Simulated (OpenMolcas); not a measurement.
# Re⁶⁺ among point charges: CASSCF and CASPT2 levels and susceptibility

How does a field of 6 point charges split the states of Re⁶⁺, and what χT follows?

The numbers are computed with OpenMolcas 26.06 (state-averaged CASSCF and CASPT2, spin-orbit coupling by RASSI with atomic mean-field integrals), except any that are marked as measured or tabulated.

## 1. What is computed

```
Species                           : Re⁶⁺ (rhenium, Z = 75, 69 electrons)
Basis                             : ANO-RCC-VTZP [8s7p5d3f2g1h], 104 functions
Scalar Hamiltonian                : DKH2, point nucleus
Inactive shells                   : 1s 2s 2p 3s 3p 3d 4s 4p 4d 4f 5s 5p
Active space                      : 1 electron in 5 orbitals (5d)
Some configurations of this space : 5d
Orbitals                          : optimised for each spin and parity, averaged over all roots
```

Outer shells as boxes (Hund's rule):

5d
```
5d [↑ ][  ][  ][  ][  ]
```

The ion sits among 6 point charges of -1.7 e arranged as a tetragonal octahedron (D4h), 2.04 Å from the ion, with the axial distance 2.448 Å.

Each step is its own input file, run in one work folder so that later steps find the files of earlier ones. Labels, J, g values, rates, χT and fits are worked out afterwards by a script from the matrices that RASSI stores. The input lists half of the charges; inversion (Group=XYZ) makes the rest.

## 2. One- and two-electron integrals

Contents of a.inp:

```
&GATEWAY
Coord
1

Re 0.0 0.0 0.0
Basis=ANO-RCC-VTZP
Group=XYZ
NoMove
AngMom=0.0 0.0 0.0
AMFI
XField
3 Angstrom 0
2.040000 0.000000 0.000000 -1.700000
0.000000 2.040000 0.000000 -1.700000
0.000000 0.000000 2.448000 -1.700000
&SEWARD
```

Started as:

```bash
> OMP_NUM_THREADS=1 MOLCAS_MEM=1689 MOLCAS_PROJECT=a pymolcas a.inp > a.log
```

Output:

```text
Basis set label: RE.ANO-RCC...8S7P5D3F2G1H.

      Electronic valence basis set:
      ------------------
      Associated Effective Charge  75.000000 au
      Associated Actual Charge     75.000000 au
      Nuclear Model: Point charge

      Shell  nPrim  nBasis  Cartesian Spherical Contaminant
         s      24       8        X
         p      21       7        X
         d      15       5                 X
         f      11       3                 X
         g       4       2                 X
         h       2       1                 X
                  Relativistic Douglas-Kroll-Hess integrals:
                    - DKH order of Hamiltonian: 2
                    - DKH order of Properties : 0
                  Atomic mean-field integrals
```

## 3. Reference wave functions, doublets of even parity, 5 roots

Contents of a.inp:

```
&RASSCF
FileOrb=start.orb
Symmetry=1
Spin=2
nActEl=1 0 0
Inactive=15 19
Ras2=5 0
CIRoot=5 5 1
SDav=5
CIMx=300
Iter=120 100
PrWF=0.3
OrbListing=Nothing
MaxOrb=0
>>> COPY $Project.JobIph JOB001
```

Started as:

```bash
> OMP_NUM_THREADS=1 MOLCAS_MEM=1689 MOLCAS_PROJECT=a pymolcas a.inp > a.log
```

start.orb holds the contracted functions of the basis, ordered by shell, or the orbitals of the step before.

Output:

```text
Wave function specifications:
      -----------------------------

      Number of closed shell electrons          68
      Number of electrons in active shells       1
      Max number of holes in RAS1 space          0
      Max nr of electrons in RAS3 space          0
      Number of inactive orbitals               34
      Number of active orbitals                  5
      Number of secondary orbitals              65
      Spin quantum number                      0.5
      State symmetry                             1
Orbital specifications:
      -----------------------

      Symmetry species                           1   2
                                                ag  au
      Frozen orbitals                            0   0
      Inactive orbitals                         15  19
      Active orbitals                            5   0
      RAS1 orbitals                              0   0
      RAS2 orbitals                              5   0
      RAS3 orbitals                              0   0
      Secondary orbitals                        31  34
      Deleted orbitals                           0   0
      Number of basis functions                 51  53
      Number of CSFs                             5
      Number of root(s) required                 5
      Iter CI   SX   CI       RASSCF       Energy    max ROT     max BLB   max BLB  Level Ln srch  Step   QN
          iter iter root      energy       change     param      element    value   shift minimum  type update
 Nr of preliminary CI iterations:   1
      Total energies have been shifted. Add               -16000.00 au
        1   1   12    0  -683.66754737    0.00E+00   3.24E-01*  17  20 2  4.45E-01*  0.00   0.00    SX    NO
        2   1   11    0  -683.93360689   -2.66E-01* -2.10E-02   11  30 2 -2.48E-01*  0.00   0.00    SX    NO
        3   1   11    0  -683.94139522   -7.79E-03*  1.88E-02   13  32 2  2.20E-01*  0.00   0.00    SX    NO
        4   1   11    0  -683.94714237   -5.75E-03*  1.77E-02   11  30 2 -1.95E-01*  0.00   0.00    SX    NO
        5   1   11    0  -683.95115025   -4.01E-03*  7.90E-03   11  30 2  1.81E-01*  0.00   0.52    LS   YES
        6   1    8    0  -683.97086231   -1.97E-02*  7.30E-04   13  32 2  1.16E-02*  0.00   1.07    QN   YES
        7   1    6    0  -683.97094001   -7.77E-05*  1.17E-04   15  23 1 -2.05E-04*  0.00   0.99    QN   YES
        8   1    5    0  -683.97094004   -2.75E-08* -2.59E-05   15  23 1 -1.27E-05   0.00   0.95    QN   YES
        9   1    4    0  -683.97094004   -5.97E-10  -4.51E-06   13  32 2  3.36E-06   0.00   0.94    QN   YES
      Convergence after  9 iterations
       10   1    4    0  -683.97094004    0.00E+00  -4.51E-06   19  25 2  2.22E-07   0.00   0.94    QN   YES
      Natural orbitals and occupation numbers for root  1
      sym 1:   0.000000   0.000000  -0.000000   1.000000   0.000000
      Natural orbitals and occupation numbers for root  2
      sym 1:   0.000000   1.000000  -0.000000  -0.000000   0.000000
      Natural orbitals and occupation numbers for root  3
      sym 1:   0.000000   0.000000   1.000000   0.000000   0.000000
::    RASSCF root number  1 Total energy: -16683.98807998
::    RASSCF root number  2 Total energy: -16683.98807998
::    RASSCF root number  3 Total energy: -16683.97583603
::    RASSCF root number  4 Total energy: -16683.96778146
::    RASSCF root number  5 Total energy: -16683.93492276
```

## 4. RASSI: spin-orbit coupling between the states

Contents of a.inp:

```
&RASSI
NrOfJobIphs=1 5
1 2 3 4 5
IphNames
JOB001
EJob
SpinOrbit
DIPRint=1.0
SOCoupling=1000.0
Subsets=2
Property=9
'ANGMOM' 1 'ANGMOM' 2 'ANGMOM' 3 'MLTPL  1' 1 'MLTPL  1' 2 'MLTPL  1' 3
'AMFI' 1 'AMFI' 2 'AMFI' 3
SOProperty=3
'ANGMOM' 1 'ANGMOM' 2 'ANGMOM' 3
```

Started as:

```bash
> OMP_NUM_THREADS=1 MOLCAS_MEM=1689 MOLCAS_PROJECT=a pymolcas a.inp > a.log
```

Output:

```text
SPIN-FREE ENERGIES:
  (Shifted by EMIN (a.u.) =     -16683.9880799777)

 SF State       Relative EMIN(au)   Rel lowest level(eV)    D:o, cm**(-1)      L_eff

     1             0.0000000000        0.0000000000              0.0000         2.0
     2             0.0000000000        0.0000000000              0.0000         2.0
     3             0.0122439493        0.3331748329           2687.2363         2.0
     4             0.0202985216        0.5523509115           4455.0105         2.0
     5             0.0531572209        1.4464816708          11666.6615         2.0
     Dipole printing threshold changed to   1.00000000E+00
Eigenvalues of complex Hamiltonian:
   -----------------------------------
  (Shifted by EMIN (a.u.) =     -16683.9880799777)

 SO State       Relative EMIN(au)   Rel lowest level(eV)    D:o, cm**(-1)     J-value

     1            -0.0257977930        0.0000000000              0.0000         1.4
     2            -0.0257977930        0.0000000000              0.0000         1.4
     3            -0.0091853417        0.4520478299           3646.0116         1.0
     4            -0.0091853417        0.4520478299           3646.0116         1.0
     5             0.0280983449        1.4665886262          11828.8350         2.4
     6             0.0280983449        1.4665886262          11828.8350         2.4
     7             0.0285285475        1.4782950340          11923.2535         1.9
     8             0.0285285475        1.4782950340          11923.2535         1.9
     9             0.0640559342        2.4450444763          19720.6137         1.2
    10             0.0640559342        2.4450444763          19720.6137         1.2
Weights of the five most important spin-orbit-free states for each spin-orbit state.

 SO State  Total energy (au)           Spin-free states, spin, and weights
 -------------------------------------------------------------------------------------------------------
    1        -0.025798       2 0.5  0.3529    1 0.5  0.3529    3 0.5  0.2942    4 0.5  0.0000    5 0.5  0.0000
    2        -0.025798       2 0.5  0.3529    1 0.5  0.3529    3 0.5  0.2942    4 0.5  0.0000    5 0.5  0.0000
    3        -0.009185       4 0.5  0.3561    1 0.5  0.2561    2 0.5  0.2561    5 0.5  0.1316    3 0.5  0.0000
    4        -0.009185       4 0.5  0.3561    1 0.5  0.2561    2 0.5  0.2561    5 0.5  0.1316    3 0.5  0.0000
    5         0.028098       3 0.5  0.7058    2 0.5  0.1471    1 0.5  0.1471    4 0.5  0.0000    5 0.5  0.0000
    6         0.028098       3 0.5  0.7058    2 0.5  0.1471    1 0.5  0.1471    4 0.5  0.0000    5 0.5  0.0000
    7         0.028529       4 0.5  0.4975    1 0.5  0.2336    2 0.5  0.2336    5 0.5  0.0354    3 0.5  0.0000
    8         0.028529       4 0.5  0.4975    1 0.5  0.2336    2 0.5  0.2336    5 0.5  0.0354    3 0.5  0.0000
    9         0.064056       5 0.5  0.8330    4 0.5  0.1464    2 0.5  0.0103    1 0.5  0.0103    3 0.5  0.0000
   10         0.064056       5 0.5  0.8330    4 0.5  0.1464    2 0.5  0.0103    1 0.5  0.0103    3 0.5  0.0000
 -------------------------------------------------------------------------------------------------------
```

Time for these steps: 5.8 s (1 thread of Intel Xeon Platinum 8259CL at 2.50GHz (Skylake/Cascade Lake), shared host).

Spin-free states, with their symmetry labels:

```csv
state,degeneracy,E (cm-1),free-ion L (%)
2E,2,0,D (100)
2A1,1,2687,D (100)
2B2,1,4455,D (100)
2B1,1,11667,D (100)
```

With spin-orbit coupling:

```json
{"E (cm-1)": "0.0", "Degeneracy": "2", "Label": "E1/2", "2S+1": "2", "g": "0.59 1.64 1.64"}
{"E (cm-1)": "3646", "Degeneracy": "2", "Label": "E3/2", "2S+1": "2", "g": "0.02 0.02 2.80"}
{"E (cm-1)": "11829", "Degeneracy": "2", "Label": "E1/2", "2S+1": "2", "g": "1.41 3.64 3.64"}
{"E (cm-1)": "11923", "Degeneracy": "2", "Label": "E3/2", "2S+1": "2", "g": "1.86 1.93 1.93"}
{"E (cm-1)": "19721", "Degeneracy": "2", "Label": "E3/2", "2S+1": "2", "g": "1.90 1.90 4.67"}
```

Principal g values are given for doublets only; a zero marks a field direction without first-order Zeeman splitting.

Powder χT (cm³ K/mol): 0.18 at 2 K, 0.18 at 5 K, 0.18 at 10 K, 0.18 at 20 K, 0.18 at 50 K, 0.18 at 100 K, 0.18 at 150 K, 0.19 at 200 K, 0.19 at 250 K, 0.19 at 300 K.

Orbitals of the lowest block (energies include the constant potential of the surroundings):

```csv
shell,space,energy (hartree),mean occupation,⟨r²⟩ (bohr²)
1s,inactive,-2643.3358,2.000,0.000416
2s,inactive,-464.2426,2.000,0.00679
2p,inactive,-406.8910,6.000,0.00563
3s,inactive,-110.1279,2.000,0.0443
3p,inactive,-92.8009,6.000,0.0450
3d,inactive,-72.2980,10.000,0.0377
4s,inactive,-24.5116,2.000,0.220
4p,inactive,-18.6926,6.000,0.248
4d,inactive,-11.0784,10.000,0.290
4f,inactive,-2.6046,14.000,0.395
5s,inactive,-4.0009,2.000,1.19
5p,inactive,-2.3352,6.000,1.52
5d,RAS2,,1.000,2.59
```

## 5. CASPT2: IPEA 0.25, imaginary shift 0.1 (closed shells correlated: 5s 5p)

Contents of a.inp:

```
>>> COPY JOB001 $Project.JobIph
&CASPT2
Multistate=5 1 2 3 4 5
NoMult
Frozen=14 16
IPEA=0.25
Imaginary=0.1
MaxIter=60
WThr=0.0 0.3 0.05
PrWF=0.5
NoMix
```

Output:

```text
Orbital specifications:
      -----------------------

      Symmetry species                           1   2
                                                ag  au
      Frozen orbitals                           14  16
      Inactive orbitals                          1   3
      Active orbitals                            5   0
      Secondary orbitals                        31  34
      Deleted orbitals                           0   0
      Number of basis functions                 51  53
Type of calculation                        SS-CASPT2
      Fock operator                              state-specific
      IPEA shift                                 0.25
      Real shift                                 0.00
      Imaginary shift                            0.10
      The input orbitals will be transformed to quasi-canonical
Reference energy:      -16683.9880799777
      E2 (Non-variational):      -0.1983164579
      Shift correction:          -0.0000491942
      E2 (Variational):          -0.1983656521
      Total energy:          -16684.1864456299
      Residual norm:              0.0000000763
      Reference weight:           0.97229
      Contributions to the CASPT2 correlation energy
      Active & Virtual Only:          0.0000000000
      One Inactive Excited:          -0.0415341448
      Two Inactive Excited:          -0.1567823131
Reference energy:      -16683.9880799777
      E2 (Non-variational):      -0.1983164237
      Shift correction:          -0.0000491942
      E2 (Variational):          -0.1983656179
      Total energy:          -16684.1864455956
      Residual norm:              0.0000000763
      Reference weight:           0.97229
      Contributions to the CASPT2 correlation energy
      Active & Virtual Only:          0.0000000000
      One Inactive Excited:          -0.0415341103
      Two Inactive Excited:          -0.1567823134
::    CASPT2 Root  1     Total energy: -16684.18644563
::    CASPT2 Root  2     Total energy: -16684.18644560
::    CASPT2 Root  3     Total energy: -16684.17396799
::    CASPT2 Root  4     Total energy: -16684.16585128
::    CASPT2 Root  5     Total energy: -16684.13318590
```

This run: 4 s of run time, 1 thread of Intel Xeon Platinum 8259CL at 2.50GHz (Skylake/Cascade Lake), shared host.

SS-CASPT2: lowest energy less the reference's lowest, -0.1984 hartree; reference weights 0.972.

Spin-free states, with their symmetry labels:

```csv
state,degeneracy,E (cm-1),free-ion L (%)
2E,2,0,D (100)
2A1,1,2739,D (100)
2B2,1,4520,D (100)
2B1,1,11689,D (100)
```

With spin-orbit coupling:

| E (cm-1) | Degeneracy | Label | 2S+1 | g |
| --- | --- | --- | --- | --- |
| 0 | 2 | E1/2 | 2 | 0.58 1.64 1.64 |
| 3660 | 2 | E3/2 | 2 | 0.03 0.03 2.82 |
| 11850 | 2 | E1/2 | 2 | 1.42 3.64 3.64 |
| 11940 | 2 | E3/2 | 2 | 1.86 1.92 1.92 |
| 19730 | 2 | E3/2 | 2 | 1.89 1.89 4.68 |

Powder χT (cm³ K/mol): 0.18 at 2 K, 0.18 at 5 K, 0.18 at 10 K, 0.18 at 20 K, 0.18 at 50 K, 0.18 at 100 K, 0.18 at 150 K, 0.19 at 200 K, 0.19 at 250 K, 0.19 at 300 K.

## 6. The methods side by side

A. CASSCF
B. SS-CASPT2, IPEA 0.25, imaginary shift 0.1 (closed shells correlated: 5s 5p)

```csv
method,ground state,first state of that spin (cm-1),first gap with spin-orbit (cm-1),χT at 300 K
A,2E,2A1 2687,3646.0,0.19
B,2E,2A1 2739,3656.9,0.19
```

## 7. Outcome

```
                                            quantity                                                                        value
                                              method  SS-CASPT2, IPEA 0.25, imaginary shift 0.1 (closed shells correlated: 5s 5p)
                              spin-free ground state                                               2E, 2-fold in its orbital part
first state of the same spin within the active space                                                             2A1 at 2740 cm⁻¹
                                        lowest level                                            2-fold E1/2, g = 0.58, 1.64, 1.64
                                          next level                                                                  3656.9 cm⁻¹
                                         χT at 300 K                                                               0.19 cm³ K/mol
                           effective moment at 300 K                                                                      1.23 μB
```

Cost by method:

```csv
method,time of its own steps,time with the reference
A. CASSCF,5.8 s,5.8 s
"B. SS-CASPT2, IPEA 0.25, imaginary shift 0.1, +5s 5p",4 s,9.8 s
```

Times are of one thread on a shared host.

**Reading.** The spin-free ground state (2E) comes to 100 % from free-ion D terms and keeps the highest spin of the shell. χT at 300 K is 0.19, against 0.38 cm³ K/mol for the spin alone, so orbital moment lowers it. The field of point charges can differ much from that of real complexes. Point charges carry no covalency, so the field is a model and not that of real ligands.
